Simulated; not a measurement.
# Ga(OH)3 (GaH3O3): a spread of methods and bases

How do the results and run time of Ga(OH)3 (GaH3O3) respond when the settings are drawn wide?

The runs use an electronic-structure code, Gaussian basis; the settings change from run to run.

## (1) The relaxed structure

An earlier PBE-D4/def2-SVP relaxation fixed the geometry.

7 atoms, charge 0, spin multiplicity 1.

Atoms are counted from 1 here; the program's logs count them from 0.

Bond lengths: Ga1–O2 1.796 Å, Ga1–O4 1.796 Å, Ga1–O6 1.796 Å, O2–H3 0.975 Å, O4–H5 0.975 Å, O6–H7 0.975 Å. Angles: O2–Ga1–O4 120.0°, O2–Ga1–O6 120.0°, O4–Ga1–O6 120.0°, Ga1–O2–H3 110.4°, Ga1–O4–H5 110.4°, Ga1–O6–H7 110.4°.

## (2) PBE-QIDH/def2-mTZVP

Set apart from the defaults: multiplicity 3, coordinates scaled by 0.96, the search for lower states set to light.

The input, in.yaml:

```yaml
crystal:
  periodic: [false, false, false]
  atoms:
    - {symbol: Ga, position_ang: [-0.000014, 0.000017, -0.000042]}
    - {symbol: O, position_ang: [1.622043, 0.342335, 0.473325]}
    - {symbol: H, position_ang: [2.156083, -0.421724, 0.384199]}
    - {symbol: O, position_ang: [-1.197290, 1.238689, 0.067384]}
    - {symbol: H, position_ang: [-0.822203, 2.038399, 0.378355]}
    - {symbol: O, position_ang: [-0.424740, -1.580963, -0.540812]}
    - {symbol: H, position_ang: [-1.333880, -1.616744, -0.762419]}
basis:
  gaussian: {orbitals: def2-mTZVP}
magnetization: {spin_polarized: true, initial_magnetization: 2}
hamiltonian: {xc: {name: PBE-QIDH}}
scf: {lower_state_search: light}
output: {forces: true}
```

The run is started by

```sh
$ dft run in.yaml --threads 4 --pin off --events-out ev --progress --plain --max-ram 3916MiB
```

The log of the run, shortened:

```text
Functional definition: PBE-QIDH
  name "PBE-QIDH"
  cite "Brémond, Sancho-García, Pérez-Jiménez & Adamo, J. Chem. Phys. 141, 031101 (2014) doi:10.1063/1.4890314"
  cite "Perdew, Burke & Ernzerhof, Phys. Rev. Lett. 77, 3865 (1996) doi:10.1103/PhysRevLett.77.3865"
[...]
1070 factors; integrals over basis functions are off by at most 9.9e-4 eV
[...]
mean field -58532.90473964 eV, -2151.0445741539 hartree, gradient 6.4e-6 eV, S^2 2.005103; 4 other end points of the search recorded, 0 dependent functions left out
12 core orbitals not correlated: weight in the atoms' cores, before any rotation towards them, 1.000 or more for the frozen orbitals, at most 0.000 for the correlated occupied ones
reference -58532.90475227 eV, -2151.0445746181 hartree; 18, 16 occupied and 87, 89 virtual orbitals, 1070 factors
second order -23.47480355 eV of doubles, -0.00000000 eV of singles
[...]
Total energy: -58540.72968679 eV, -2151.3321356577 hartree
Atom 0 at    -0.000014     0.000017    -0.000042 Å, force    -4.594562    -1.130312    -1.385751 eV/Å
Atom 1 at     1.622043     0.342335     0.473325 Å, force     4.042729     4.599272     2.226438 eV/Å
Atom 2 at     2.156083    -0.421724     0.384199 Å, force     2.659995    -3.324550    -0.309467 eV/Å
Atom 3 at    -1.197290     1.238689     0.067384 Å, force    -1.697062     0.164837    -0.349195 eV/Å
Atom 4 at    -0.822203     2.038399     0.378355 Å, force     0.303074     1.521391     0.495938 eV/Å
Atom 5 at    -0.424740    -1.580963    -0.540812 Å, force     0.969928    -1.450517    -0.179691 eV/Å
Atom 6 at    -1.333880    -1.616744    -0.762419 Å, force    -1.684103    -0.380122    -0.498272 eV/Å
Dipole moment:     0.395946     0.249352     0.161933 e Å
```

Run time: 12 s. Hardware: 4 threads of Arm Neoverse V1, shared host.

Largest force 6.516 eV/Å, dipole 2.38 D, ⟨S²⟩ 2.005.

## (3) B97M-V/def2-TZVP

The input, in.yaml:

```yaml
crystal:
  periodic: [false, false, false]
  atoms:
    - {symbol: Ga, position_ang: [-0.000014, 0.000018, -0.000044]}
    - {symbol: O, position_ang: [1.689628, 0.356598, 0.493047]}
    - {symbol: H, position_ang: [2.245920, -0.439295, 0.400207]}
    - {symbol: O, position_ang: [-1.247177, 1.290301, 0.070192]}
    - {symbol: H, position_ang: [-0.856461, 2.123332, 0.394119]}
    - {symbol: O, position_ang: [-0.442438, -1.646836, -0.563345]}
    - {symbol: H, position_ang: [-1.389458, -1.684108, -0.794186]}
basis:
  gaussian: {orbitals: def2-TZVP}
hamiltonian: {xc: {name: B97M-V}}
scf: {omitted_lower_state_checks: [starts]}
```

The command is unchanged.

The log of the run, shortened:

```text
Functional definition: B97M-V
  name "B97M-V"
  cite "Mardirossian & Head-Gordon, J. Chem. Phys. 142, 074111 (2015) doi:10.1063/1.4907719"
  cite "Becke, J. Chem. Phys. 107, 8554 (1997) doi:10.1063/1.475007"
  cite "Vydrov & Van Voorhis, J. Chem. Phys. 133, 244103 (2010) doi:10.1063/1.3521275"
  # Of w^i u^j: cxij and so on, Table III.
[...]
  gx(w, u) = cx00 + cx01*u + cx02*u^2 + (cx10 + cx11*u)*w
  gss(w, u) = css00 + css02*u^2 + css10*w + (css32*w^3 + css42*w^4)*u^2
  gos(w, u) = cos00 + cos01*u + cos03*u^3 + cos10*w + cos32*w^3*u^2
[...]
      + integral(e_c_pw_mod_opposite_spin*gos(b97_w_opposite, b97_u_opposite)) + vv10(b, c)
[...]
953 factors; their error is unknown
[...]
mean field -58561.14990270 eV, -2152.0825647513 hartree, gradient 5.0e-5 eV, S^2 0.000000; 0 other end points of the search recorded, 0 dependent functions left out
reference -58561.14995642 eV, -2152.0825667252 hartree; 29, 29 occupied and 130, 130 virtual orbitals, 953 factors
Total energy: -58561.14995642 eV, -2152.0825667252 hartree
Checks for a lower state left out: starts
```

Run time: 3.9 s. Hardware: 4 threads of Arm Neoverse V1, shared host.

## (4) revPBE0/def2-mTZVP


The input, in.yaml:

```yaml
crystal:
  periodic: [false, false, false]
  atoms:
    - {symbol: Ga, position_ang: [0.120362, -0.100898, -0.006270]}
    - {symbol: O, position_ang: [1.851842, 0.352663, 0.525201]}
    - {symbol: H, position_ang: [2.336787, -0.354647, 0.336898]}
    - {symbol: O, position_ang: [-1.197357, 1.191625, 0.062320]}
    - {symbol: H, position_ang: [-0.865427, 2.217957, 0.327084]}
    - {symbol: O, position_ang: [-0.485051, -1.320228, -0.598351]}
    - {symbol: H, position_ang: [-1.398653, -1.699165, -0.793200]}
basis:
  gaussian: {orbitals: def2-mTZVP}
hamiltonian: {xc: {name: revPBE0}, dispersion: d3bjatm}
scf: {lower_state_search: full}
output: {forces: true}
```

Same command.

The log of the run, shortened:

```text
Functional definition: revPBE0
  name "revPBE0"
  cite "Zhang & Yang, Phys. Rev. Lett. 80, 890 (1998) doi:10.1103/PhysRevLett.80.890"
  cite "Adamo & Barone, J. Chem. Phys. 110, 6158 (1999) doi:10.1063/1.478522"
  cite "Perdew, Burke & Ernzerhof, Phys. Rev. Lett. 77, 3865 (1996) doi:10.1103/PhysRevLett.77.3865"
[...]
1002 factors; their error is unknown
[...]
mean field -58562.75060656 eV, -2152.1413895332 hartree, gradient 2.2e-5 eV, S^2 0.000000; 0 other end points of the search recorded, 0 dependent functions left out
[...]
reference -58562.75064192 eV, -2152.1413908325 hartree; 29, 29 occupied and 88, 88 virtual orbitals, 1002 factors
Total energy: -58562.94246485 eV, -2152.1484401952 hartree
Atom 0 at     0.120362    -0.100898    -0.006270 Å, force     6.109354    14.384172     6.477830 eV/Å
Atom 1 at     1.851842     0.352663     0.525201 Å, force    -5.054165     4.077699     0.638863 eV/Å
Atom 2 at     2.336787    -0.354647     0.336898 Å, force     3.845808    -4.802238    -1.143525 eV/Å
Atom 3 at    -1.197357     1.191625     0.062320 Å, force     2.036746     4.250190     1.260861 eV/Å
Atom 4 at    -0.865427     2.217957     0.327084 Å, force    -1.320230    -4.502959    -1.077588 eV/Å
Atom 5 at    -0.485051    -1.320228    -0.598351 Å, force    -7.871097   -14.581598    -6.681305 eV/Å
Atom 6 at    -1.398653    -1.699165    -0.793200 Å, force     2.253584     1.174735     0.524863 eV/Å
Dipole moment:    -0.012105    -0.403314    -0.108071 e Å
```

It took 1.4 s on 4 threads of Arm Neoverse V1, shared host.

Largest force 17.867 eV/Å, dipole 2.01 D.

## (5) SPW92/6-31G

This run has charge +1, multiplicity 2, a grid of angular degree 11, high accuracy.

The input, in.yaml:

```yaml
crystal:
  periodic: [false, false, false]
  atoms:
    - {symbol: Ga, position_ang: [-0.000014, 0.000018, -0.000044]}
    - {symbol: O, position_ang: [1.689628, 0.356598, 0.493047]}
    - {symbol: H, position_ang: [2.245920, -0.439295, 0.400207]}
    - {symbol: O, position_ang: [-1.247177, 1.290301, 0.070192]}
    - {symbol: H, position_ang: [-0.856461, 2.123332, 0.394119]}
    - {symbol: O, position_ang: [-0.442438, -1.646836, -0.563345]}
    - {symbol: H, position_ang: [-1.389458, -1.684108, -0.794186]}
basis:
  gaussian: {orbitals: 6-31G, final_grid: {core_spheres: 5, valence_spheres: 4, degree: 11}}
total_charge: 1
magnetization: {spin_polarized: true, initial_magnetization: 1}
hamiltonian: {xc: {name: SPW92}}
accuracy: high
scf: {omitted_lower_state_checks: [starts]}
```

The command is unchanged.

The log of the run:

```text
Functional definition: SPW92
  name "SPW92"
  cite "Dirac, Proc. Camb. Phil. Soc. 26, 376 (1930) doi:10.1017/S0305004100016108"
  cite "Slater, Phys. Rev. 81, 385 (1951) doi:10.1103/PhysRev.81.385"
  cite "Perdew & Wang, Phys. Rev. B 45, 13244 (1992) doi:10.1103/PhysRevB.45.13244"
  exchange = slater_x
  correlation = pw_c
these checks for a lower state are left out or cut short: starts
1243 factors; integrals over basis functions are off by at most 7.1e-9 eV
mean field evaluation 1: about -58395.9135 eV, gradient 8.5e1 eV
mean field evaluation 2: about -58264.1790 eV, gradient 1.7e2 eV
mean field evaluation 4: about -58412.3919 eV, gradient 4.3e1 eV
mean field evaluation 8: about -58419.9401 eV, gradient 1.7e1 eV
mean field evaluation 16: about -58421.6523 eV, gradient 3.6e-1 eV
mean field -58421.65705808 eV, -2146.9562972631 hartree, gradient 2.4e-8 eV, S^2 0.753023; 0 other end points of the search recorded, 0 dependent functions left out
reference -58421.65706235 eV, -2146.9562974198 hartree; 29, 28 occupied and 33, 34 virtual orbitals, 1243 factors
Total energy: -58421.65706235 eV, -2146.9562974198 hartree
Checks for a lower state left out: starts
```

Run time: 0.75 s. Hardware: 4 threads of Arm Neoverse V1, shared host.

⟨S²⟩ 0.753.

## (6) All runs side by side

```tsv
level	charge	multiplicity	geometry	functions	energy (eV)	time
PBE-QIDH/def2-mTZVP	0	3	scaled	117	-58540.730	12 s
B97M-V/def2-TZVP	0	1	relaxed	159	-58561.150	3.9 s
revPBE0/def2-mTZVP	0	1	shaken	117	-58562.942	1.4 s
SPW92/6-31G	1	2	relaxed	62	-58421.657	0.75 s
```

## (7) What came out

| quantity | value |
| --- | --- |
| runs | 4 |
| quickest | SPW92/6-31G, 0.75 s |
| slowest | PBE-QIDH/def2-mTZVP, 12 s |

What this shows: The runs differ in state or geometry as well as level, so their energies can't be set against each other. Run time spans a factor of 15, from SPW92/6-31G to PBE-QIDH/def2-mTZVP. The jobs differ in tasks and options as well as level.
